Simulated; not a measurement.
# TaN: a Ta vacancy, part 2 of 3

Aim: put a Ta vacancy into a supercell of TaN (P6_3/mmc host), relax it, and see where its spin, its levels and any extra charge sit.

DFT PBE, scalar-relativistic, plane waves, PAW. The steps go on from the part before.

## 4. The neutral defect

Input file input.yaml:

```yaml
crystal:
  lattice:
    - [-4.572, 2.639645, 4.918]
    - [4.572, -2.639645, 4.918]
    - [4.572, 7.918936, -4.918]
  atoms:
    - { symbol: Ta, position: [0.5212034823, 0.4870507784, 6.79618e-05] }
    - { symbol: Ta, position: [0.3163441554, 0.8458177149, 0.1662333824] }
    - { symbol: Ta, position: [0.8119151716, 0.3453497182, 0.1622910617] }
    - { symbol: Ta, position: [0.6854975944, 0.6499045189, 0.3284570887] }
    - { symbol: Ta, position: [0.1847942271, 0.1542684605, 0.3324021836] }
    - { symbol: Ta, position: [-0.0239954296, 0.5161349652, 0.4992537137] }
    - { symbol: Ta, position: [0.4768843071, 0.0170434461, 0.5010533084] }
    - { symbol: Ta, position: [0.356898734, 0.3214130796, 0.6713785443] }
    - { symbol: Ta, position: [0.8522563363, 0.8218188181, 0.6673901817] }
    - { symbol: Ta, position: [0.6497482603, 0.183151396, 0.8379425383] }
    - { symbol: Ta, position: [0.1501992685, 0.6796951073, 0.8339134823] }
    - { symbol: Ta, position: [0.2169901893, 0.2351529045, 1.35676e-05] }
    - { symbol: Ta, position: [0.7679417821, 0.7950406186, 9.41482e-05] }
    - { symbol: Ta, position: [0.5970547275, 0.0623185909, 0.1654877556] }
    - { symbol: Ta, position: [0.0954966587, 0.5639902063, 0.164287187] }
    - { symbol: Ta, position: [0.903218891, 0.9384563357, 0.3335525903] }
    - { symbol: Ta, position: [0.399871409, 0.4369552179, 0.3313289122] }
    - { symbol: Ta, position: [0.2642528128, 0.7292980788, 0.5001902764] }
    - { symbol: Ta, position: [0.7639421536, 0.2290432827, 0.4996675437] }
    - { symbol: Ta, position: [0.5699469459, 0.6050886866, 0.6669102586] }
    - { symbol: Ta, position: [0.0687403156, 0.1058132082, 0.6690746406] }
    - { symbol: Ta, position: [0.9311739224, 0.399676007, 0.8356693128] }
    - { symbol: Ta, position: [0.4314971153, 0.8968282142, 0.83438502] }
    - { symbol: "N", position: [0.3039695214, 0.1334485459, 0.1706704318], spin: 0.2 }
    - { symbol: "N", position: [0.8070073779, 0.6469997874, 0.1624848446] }
    - { symbol: "N", position: [0.6069573066, 0.9430752223, 0.3335674833] }
    - { symbol: "N", position: [0.1057122398, 0.4460833126, 0.3334283554] }
    - { symbol: "N", position: [0.9716632376, 0.810133523, 0.499387301] }
    - { symbol: "N", position: [0.4721969169, 0.3107841498, 0.5005922314] }
    - { symbol: "N", position: [0.2733869466, 0.6095474976, 0.6664412747] }
    - { symbol: "N", position: [0.7722604487, 0.1127864382, 0.6666005231] }
    - { symbol: "N", position: [0.644492226, 0.4844879636, 0.8376641839] }
    - { symbol: "N", position: [0.1331610673, 0.9627491867, 0.8295208575], spin: 0.2 }
    - { symbol: "N", position: [0.9385435051, 0.2778143478, 4.49854e-05], spin: 0.2 }
    - { symbol: "N", position: [0.4555781142, 0.773721397, -2.4482e-06] }
    - { symbol: "N", position: [0.3843883424, 0.542108788, 0.158671018] }
    - { symbol: "N", position: [0.8959500823, 0.0652357502, 0.1708557114], spin: 0.2 }
    - { symbol: "N", position: [0.691723982, 0.3566537238, 0.332199447] }
    - { symbol: "N", position: [0.1938403651, 0.8592825234, 0.3334227936] }
    - { symbol: "N", position: [0.0605270833, 0.2269454449, 0.5031976107] }
    - { symbol: "N", position: [0.5573920269, 0.7238155411, 0.4969015609] }
    - { symbol: "N", position: [0.3595104111, 0.0245554058, 0.6679384078] }
    - { symbol: "N", position: [0.8603643514, 0.5258893252, 0.6666599052] }
    - { symbol: "N", position: [0.7252560624, 0.8945402653, 0.8293173015], spin: 0.2 }
    - { symbol: "N", position: [0.2258312444, 0.383635631, 0.8415995178] }
    - { symbol: "N", position: [0.0383130711, 0.6988621785, -1.54102e-05], spin: 0.2 }
    - { symbol: "N", position: [0.5194180077, 0.1910679008, 3.93418e-05] }
magnetization:
  spin_polarized: true
basis:
  ecutwfc: 420
  fft_grid_basis: typed
kpoints:
  mp_grid: { grid: [2, 2, 2] }
hamiltonian:
  xc: pbe
  pseudopotentials: { kind: paw }
scf:
  occupations: { method: gaussian, width: 0.05 }
output:
  forces: true
  stress: false
  eigenvalues: true
  bader: true
  write_density: true
  volumetric_format: npy
  populations: true
```

Started as:

```console
dft run input.yaml --threads 8 --pin off --max-ram 16384MiB --backend cpu --events-out ev --progress --plain --runs-dir out
```

What it wrote:

```text
Warning: RAYON_NUM_THREADS=8 ignored (pool sized by the plan → 8); use --threads N
Engine: dft, aarch64-unknown-linux-gnu
Pseudopotentials: kind: paw
Pseudopotential: Ta, paw, valence charge 13, recommended cutoff 420 eV (normal), Ta.paw
Pseudopotential: N, paw, valence charge 5, recommended cutoff 420 eV (normal), N.paw
Functional definition: PBE
  parameter kappa = 0.804
  parameter beta = 0.06672455060314922
  exchange = pbe_x(kappa = kappa, mu = beta*pi^2/3)
  correlation = pbe_c(beta = beta)
Crystal: 47 atoms, lattice volume = 474.821 Å³
Basis set: ecut = 420 eV, 9315 PW (Γ), exchange–correlation on 100×100×144 points (8 copies of the dense FFT grid, shifted against one another)
Bands: 258, of which v1, the nominal top of the filled ones, is band 210 counted from 1 (209 counted from 0)
Symmetry: 1 space group operations
Space group: P1 (ITA 1), of the structure as read, at distance tolerance 7.8e-5 Å
Magnetic group: BNS 1.1 (UNI 1), of the structure as read, at distance tolerance 7.8e-5 Å
k-points: 8
Non-local potential: Ta, projectors of the file, l = 0: 3, l = 1: 2, l = 2: 2, l = 3: 1
Non-local potential: N, projectors of the file, l = 0: 2, l = 1: 2, l = 2: 1
PAW form: soft (Blöchl's): semilocal exchange-correlation on the pseudo side does not see the compensation charge
PAW one-centre angular grid: Ta, 590 points (default); XC on 64 Gauss nodes
PAW one-centre angular grid: N, 110 points (default); XC on 64 Gauss nodes
Initial density: superposition of atomic densities (chi_scale 0.1, normalization cell, long waves kept (reshape's long-wave potential 0.19 eV rms))
Starting moments: Σ|m| = 1.2 μB on 6 of 47 sites
Initial wavefunctions: pseudopotential atomic-orbital guess
Functional: x = pbe(κ = 0.804, μ = 0.2195149727645171), c = pbe(β = 0.06672455060314922)
SCF iter   1: F=—  HF=-237664.911157 eV  |F-HF|=—  |Δ(HF+E_count)|=         —  Δρ=3.66e-2 (↑3.66e-2 ↓3.45e-2)  dr2=7.09e1  dr2_m=1.00e-1  M=0.047 μB ∫|m|=0.177 μB  β_m=0.30  ethr=3.10e-3  ⟨swp⟩=6.0  Hψ=15127  notcnv=0  defer=290
Mixer restart at iter 1: flushing history
preconditioner: auto → Kerker (q_TF=auto, 2.672 Å⁻¹)  [metal: Δε(μ)=0.015 eV  Ē_g=10.008 eV  σ=0.050 eV  W_gap=0.17  n_scr=154 (ndim 8)  ℏωp=26.1 eV  f_vac=0.000  D(μ)=16.50/eV (n_scr^D=116)]
spin=Collinear: Kerker preconditioning applied to the charge; magnetization (m = ρ↑ − ρ↓) channel mixes plain (no charge-response kernel on spin).
SCF iter   2: F=—  HF=-237666.137428 eV  |F-HF|=—  |Δ(HF+E_count)|=    1.23e0  Δρ=2.49e-2 (↑2.49e-2 ↓2.45e-2)  dr2=3.11e1  dr2_m=5.33e-2  M=0.056 μB ∫|m|=0.142 μB  β_m=0.58  ethr=3.10e-3  ⟨swp⟩=2.0  Hψ=4862  notcnv=0  defer=612
[... 8 lines left out ...]
SCF iter  11: F=—  HF=-237677.786765 eV  |F-HF|=—  |Δ(HF+E_count)|=   1.37e-6  Δρ=6.66e-6 (↑6.66e-6 ↓6.63e-6)  dr2=9.59e-7  dr2_m=2.58e-11  M=-0.000 μB ∫|m|=0.000 μB  β_m=0.95  ethr=4.38e-9  ⟨swp⟩=2.0  Hψ=6002  notcnv=0  defer=656
SCF iter  12: F=—  HF=-237677.786766 eV  |F-HF|=—  |Δ(HF+E_count)|=   6.84e-7  Δρ=1.73e-6 (↑1.71e-6 ↓1.73e-6)  dr2=1.15e-7  dr2_m=1.21e-11  M=-0.000 μB ∫|m|=0.000 μB  β_m=0.98  ethr=2.29e-10  ⟨swp⟩=2.0  Hψ=5931  notcnv=0  defer=656
SCF iter  13: F=-237677.786766 eV  HF=-237677.786766 eV  |F-HF|=1.49e-8  |Δ(HF+E_count)|=   7.83e-9  Δρ=9.76e-7 (↑9.76e-7 ↓9.73e-7)  dr2=2.18e-8  dr2_m=2.98e-13  M=-0.000 μB ∫|m|=0.000 μB  ethr=2.39e-11  ⟨swp⟩=12.9  Hψ=22031  notcnv=0
SCF 1 converged in 13 iterations: F = -237677.786766 eV  dr2 = 2.18e-8
WARN: the starting moments were not kept: the SCF closed with an absolute magnetisation of 2.9e-6 μB, where they sum to 1.2 μB in size (6 sites). That is at most 0.1 of that sum. Measured as dr2_m measures the in/out step, that magnetisation stands 1.4e-13 eV from none, at or under the dr2_threshold of 1.0e-7 eV: it is no larger than a step whose dr2_m would equal this threshold. The system may hold no moment; this SCF shows only that its start led to no more than that. To try another start: raise the starting moments (crystal.atoms[].spin, magnetization.per_species, magnetization.initial_magnetization, or on a non-collinear deck that types none of these the spinor_matrix: blocks that start its atoms; where the total moment is fixed, keep their sum and leave initial_magnetization as it is; typed ones take the place of any that the run laid by itself, positive ones on a crystal's lanthanoids without a Hubbard term where scf.initial_density.shell_occupations: [] is typed) or, if the notice of its spin-set hold's release reads "site moments contracting" or "site moments show no strong build", lengthen the hold (scf.mixing.spin_hold: { on: { confirm: 4 } }). Each may lead to a state that holds a moment. A second SCF, from the converged charge density, with the starting moments and any scf.initial_density.shell_occupations laid on it anew, would have followed, and was not run: the deck does not ask for one (magnetization.retry_lost_moments is false, the default). To let it run, set magnetization.retry_lost_moments: true and run the deck again, where that key's refused combinations let it; where memory then withholds it, that run's warning says so.
SCF converged after 13 iterations
Magnetization: -0.0000 μB (209.5000 up, 209.5000 down)
Absolute magnetization: 0.0000 μB (∫|ρ↑−ρ↓|, with the PAW one-centre terms)
Spin contamination: 0.0000 ħ² per cell (⟨S²⟩ above its minimum at these occupations)
Per-site moments (μB) at R_I (Å): [(1.5230277641025115e-8, 0.8773301858712006), (-1.7432845888041304e-8, 0.8537899601079607), (-1.676342273072062e-8, 0.8688640409941228), (1.9312145135409127e-8, 0.8794759060337389), (-2.7624731583715085e-8, 0.8622555269296216), (6.296947888796441e-9, 0.8758342900322379), (8.394108752832908e-9, 0.8759657888995556), (1.4270805286952379e-8, 0.879498899860244), (-3.3650384529489305e-8, 0.8628303803195344), (-1.978559503029726e-8, 0.8684667213974286), (-1.6843853428861233e-8, 0.8533956274233869), (-8.513824324269787e-8, 0.8472626590949153), (-1.9152601086929853e-7, 0.8506656086075121), (-5.6835219887020585e-8, 0.8817761723963713), (-6.01282766643908e-8, 0.8742752335298136), (-2.2170455030187833e-8, 0.882841587773031), (-2.2091267905945314e-8, 0.8806726900952818), (2.0188418441325423e-8, 0.8783130210533512), (4.966167277232545e-9, 0.8784405899739022), (2.2206718772177676e-8, 0.8830324664738836), (-2.2781063869816467e-8, 0.8808259569650745), (-5.320584665824098e-8, 0.8742550392119002), (-5.99750138939461e-8, 0.8819905435765276), (4.083809332079324e-8, 0.8512481165774637), (2.123569803762988e-8, 0.883635631631398), (1.4563128533574524e-8, 0.8808166989292626), (2.2212948659022575e-8, 0.8806726900952818), (9.13546822431794e-9, 0.8758342900322379), (1.1862958222576411e-8, 0.8759657888995556), (1.515660663073114e-8, 0.8811439141129853), (1.7725273276059177e-8, 0.8808259569650745), (1.8745277470021665e-8, 0.8833269330505195), (4.3398534587844314e-8, 0.8509868883848386), (3.469394782633729e-8, 0.8472626590949153), (2.987129503565923e-8, 0.8833986549855931), (3.520643215874882e-8, 0.8742752335298136), (2.216899809417772e-8, 0.8506656086075121), (1.7778803342954925e-8, 0.8794759060337389), (2.3808910092756824e-9, 0.8816347072108096), (2.0497928846023002e-8, 0.8784405899739022), (1.8306114753228874e-8, 0.8783130210533512), (1.7651858964333682e-8, 0.879498899860244), (6.6973721928003125e-9, 0.8818147151419067), (2.4783326895497167e-8, 0.8508719361400356), (2.7784531249432823e-8, 0.8742550392119002), (4.3180252623351055e-8, 0.8657127254508701), (2.8804821637044203e-8, 0.8805125138464531)]
Free energy (F): -237677.786766 eV
Harris-Foulkes:  -237677.786766 eV  (|F-HF|=1.49e-8)
Internal energy: -237677.773195 eV  (E = F + TS)
E sigma→0 (E₀):  -237677.779980 eV
Entropy (-TS):   -0.013571 eV (-0.289 meV/atom)
Fermi energy:    21.496579 eV
--- Per-component energies (eV) ---
  E_band       = -682.016339
  E_kinetic    = 11834.583015
  E_local      = -14514.190905  (includes V_loc(G=0)·N_el)
  E_nonlocal   = 1479.550874
  E_hartree    = 5135.402166
  E_xc         = -6551.413555
  E_vxc        = -6640.134038  (∫ρ·V_xc dr)
  E_paw        = -196221.474812  (= ΣΔE_a)
  E_vpaw       = -3112.635517  (= ΣTr[D̂ρ^β])
  E_aug_tail   = 0.006257  (compensation charges beyond the density's cutoff)
  E_ewald      = -38840.236235
  E_smearing   = -0.013571  (= −TS)
  E_closure    = -0.000000  (closes the sum)
  Σ components = -237677.786766   (vs F -237677.786766, Δ=0.00e0)
--- Forces (eV/Å), atoms counted from 1 ---
  atom   1  Ta    -0.01229964     0.00764294     0.01700419
  atom   2  Ta     0.00680080     0.00710959     0.00351080
  atom   3  Ta     0.00551237     0.00411330    -0.00260692
  atom   4  Ta     0.00034857     0.00337853     0.00019469
  atom   5  Ta    -0.01334884     0.00101937    -0.00457429
  atom   6  Ta     0.00002238    -0.00265430    -0.00203993
  atom   7  Ta     0.00227330    -0.00262290    -0.00186543
  atom   8  Ta     0.00055995     0.00357363    -0.00191680
  atom   9  Ta    -0.00307071     0.01091946    -0.00501911
  atom  10  Ta    -0.00038549    -0.00935588    -0.00157183
  atom  11  Ta     0.00195937    -0.00560832     0.00094479
  atom  12  Ta     0.00077167     0.00555361    -0.01887419
  atom  13  Ta    -0.02791333     0.01231794    -0.01850517
  atom  14  Ta    -0.00127841    -0.00930105     0.00532893
  atom  15  Ta     0.00532535    -0.00588025    -0.00314289
  atom  16  Ta    -0.00624630    -0.01088550    -0.00006343
  atom  17  Ta    -0.00925716    -0.00835321    -0.00540700
  atom  18  Ta    -0.00116454    -0.00579325     0.00382056
  atom  19  Ta     0.00490809     0.00663044     0.00467345
  atom  20  Ta     0.00428754     0.00605301     0.00007326
  atom  21  Ta     0.00086342     0.00917442    -0.00781785
  atom  22  Ta     0.00653022    -0.00051157    -0.00239722
  atom  23  Ta     0.00846806     0.00870703     0.00302494
  atom  24  N      0.00310719     0.00085078     0.00019084
  atom  25  N      0.00056941     0.00157746     0.00691149
  atom  26  N      0.00017662     0.00812765     0.00292677
  atom  27  N     -0.00040127     0.00394103     0.00399849
  atom  28  N      0.01203512    -0.00407204     0.00219969
  atom  29  N      0.01109475    -0.00573667     0.00169102
  atom  30  N     -0.00488036    -0.00608755     0.00405908
  atom  31  N     -0.00268186     0.00180537     0.00250925
  atom  32  N     -0.00091037    -0.00203676     0.00683126
  atom  33  N     -0.00466238    -0.00758781     0.00032031
  atom  34  N      0.00487980    -0.00175298    -0.00572811
  atom  35  N      0.00301020    -0.00315232    -0.01322066
  atom  36  N     -0.00128510     0.00322499     0.00877376
  atom  37  N      0.01608734     0.00324461     0.00607103
  atom  38  N     -0.00272811     0.00211319     0.00182602
  atom  39  N      0.00420203     0.01023876    -0.00289317
  atom  40  N     -0.00142015    -0.00365525     0.00065373
  atom  41  N      0.00224381     0.00456415    -0.00065408
  atom  42  N     -0.00427121     0.00032909     0.00266585
  atom  43  N     -0.00769994    -0.00571730    -0.00207551
  atom  44  N      0.00203532    -0.01390306     0.00711808
  atom  45  N     -0.00447619    -0.00703106     0.01232350
  atom  46  N      0.00664633    -0.00616484    -0.00515555
  atom  47  N     -0.00425610     0.00160640    -0.00413962
  max |Σ_I F_I| component: 8.15e-5 eV/Å
--- Band table (eV; the first three rows and the last of 16) ---
[... 4 lines left out ...]
--- Löwdin populations: 47 sites ---
  site symbol       q [e]    m [muB]
     0     Ta     12.2232     0.0000
     1     Ta     12.1193    -0.0000
     2     Ta     12.2345    -0.0000
     3     Ta     12.2746     0.0000
     4     Ta     12.1850    -0.0000
     5     Ta     12.2618     0.0000
     6     Ta     12.2618     0.0000
     7     Ta     12.2744     0.0000
     8     Ta     12.1854    -0.0000
     9     Ta     12.2338    -0.0000
    10     Ta     12.1183    -0.0000
    11     Ta     12.0432    -0.0000
    12     Ta     12.0393    -0.0000
    13     Ta     12.2434    -0.0000
    14     Ta     12.2395    -0.0000
    15     Ta     12.2477    -0.0000
    16     Ta     12.2570    -0.0000
    17     Ta     12.2449     0.0000
    18     Ta     12.2446     0.0000
    19     Ta     12.2479     0.0000
    20     Ta     12.2583    -0.0000
    21     Ta     12.2396    -0.0000
    22     Ta     12.2436    -0.0000
    23      N      5.6974     0.0000
    24      N      5.6971     0.0000
    25      N      5.6798     0.0000
    26      N      5.6738     0.0000
    27      N      5.6804     0.0000
    28      N      5.6805     0.0000
    29      N      5.6799     0.0000
    30      N      5.6736     0.0000
    31      N      5.6969     0.0000
    32      N      5.6970     0.0000
    33      N      5.6532     0.0000
    34      N      5.6967     0.0000
    35      N      5.6908     0.0000
    36      N      5.6848     0.0000
    37      N      5.6784     0.0000
    38      N      5.6775     0.0000
    39      N      5.6818     0.0000
    40      N      5.6818     0.0000
    41      N      5.6785     0.0000
    42      N      5.6776     0.0000
    43      N      5.6851     0.0000
    44      N      5.6907     0.0000
    45      N      5.7317     0.0000
    46      N      5.6860     0.0000
  spilling = 0.003885 (of n_electrons = 419.000000)
--- Bader charges: 47 sites ---
  site symbol  charge [e]  shift [e]    m [muB]
     0     Ta      1.7816     0.0012     0.0000
     1     Ta      1.8542     0.0009     0.0000
     2     Ta      1.6722     0.0004     0.0000
     3     Ta      1.6211     0.0001     0.0000
     4     Ta      1.7655     0.0011     0.0000
     5     Ta      1.6556     0.0007     0.0000
     6     Ta      1.6554     0.0007     0.0000
     7     Ta      1.6213     0.0001     0.0000
     8     Ta      1.7647     0.0011     0.0000
     9     Ta      1.6735     0.0004     0.0000
    10     Ta      1.8559     0.0009     0.0000
    11     Ta      2.0116     0.0010     0.0000
    12     Ta      1.9982     0.0006     0.0000
    13     Ta      1.6788     0.0006     0.0000
    14     Ta      1.6867     0.0006     0.0000
    15     Ta      1.6665     0.0005     0.0000
    16     Ta      1.6553     0.0005     0.0000
    17     Ta      1.6717     0.0006     0.0000
    18     Ta      1.6720     0.0006     0.0000
    19     Ta      1.6658     0.0005     0.0000
    20     Ta      1.6531     0.0005     0.0000
    21     Ta      1.6866     0.0006     0.0000
    22     Ta      1.6781     0.0006     0.0000
    23      N     -1.6233     0.0017     0.0000
    24      N     -1.6649     0.0001     0.0000
    25      N     -1.6650     0.0005     0.0000
    26      N     -1.6545     0.0005     0.0000
    27      N     -1.6544     0.0004     0.0000
    28      N     -1.6545     0.0004     0.0000
    29      N     -1.6656     0.0005     0.0000
    30      N     -1.6547     0.0005     0.0000
    31      N     -1.6652     0.0001     0.0000
    32      N     -1.6232     0.0017     0.0000
    33      N     -1.6110     0.0020     0.0000
    34      N     -1.6823     0.0002     0.0000
    35      N     -1.6747     0.0001     0.0000
    36      N     -1.6028     0.0015     0.0000
    37      N     -1.6518     0.0004     0.0000
    38      N     -1.6691     0.0005     0.0000
    39      N     -1.6531     0.0003     0.0000
    40      N     -1.6531     0.0003     0.0000
    41      N     -1.6520     0.0004     0.0000
    42      N     -1.6692     0.0005     0.0000
    43      N     -1.6026     0.0015     0.0000
    44      N     -1.6747     0.0001     0.0000
    45      N     -1.6512     0.0013     0.0000
    46      N     -1.6723     0.0004     0.0000
  estimated error of the sums over rays = 1.0e-3 e
```

Wall time 2 min (8 threads of Arm Neoverse V2, shared host); peak memory 4.7 GiB.

Density of the defect cell less that of the perfect one in a lattice plane of the grid's cell (edges 7.22 and 7.22 Å, at 0.000 of the third edge), which holds Ta and N.

Ten even steps from ' ' (-4.28 e/Å³) to '@' (2.38 e/Å³):
```
    --++**********************************++::  
::--++****************++**********##%%%%##**==--
++++****************++++++++****##%%@@@@@@##**++
++++++******************++**********++++%%##****
**++++**************##********++==++##**********
********************######****++--::----==******
##****************************++++==--==++******
********************++++++++********************
******************++====****####****************
******************++==**##++####****************
******************++==++****%%##****************
********************++**##%%####****************
++++******++====++++**************************++
++++**####**++----++******++++************##****
++****%%##++##++--++******++==++********######**
******%%%%****++==****##****++++**********####**
++++**##%%%%##++++****####**********************
----==++**************####******************++==
    ::++**********************************++--  
..  ..==**********************************==..  
```
Columns run along the first of these edges and rows up along the second, over one cell in 24 and 20 even steps from the bottom left corner. Atoms in the plane (fractional): Ta at (0.52, 0.49), Ta at (0.22, 0.24), Ta at (0.77, 0.80), N at (0.94, 0.28), N at (0.46, 0.77), N at (0.04, 0.70), N at (0.52, 0.19).

(Continued in part 3 of 3.)
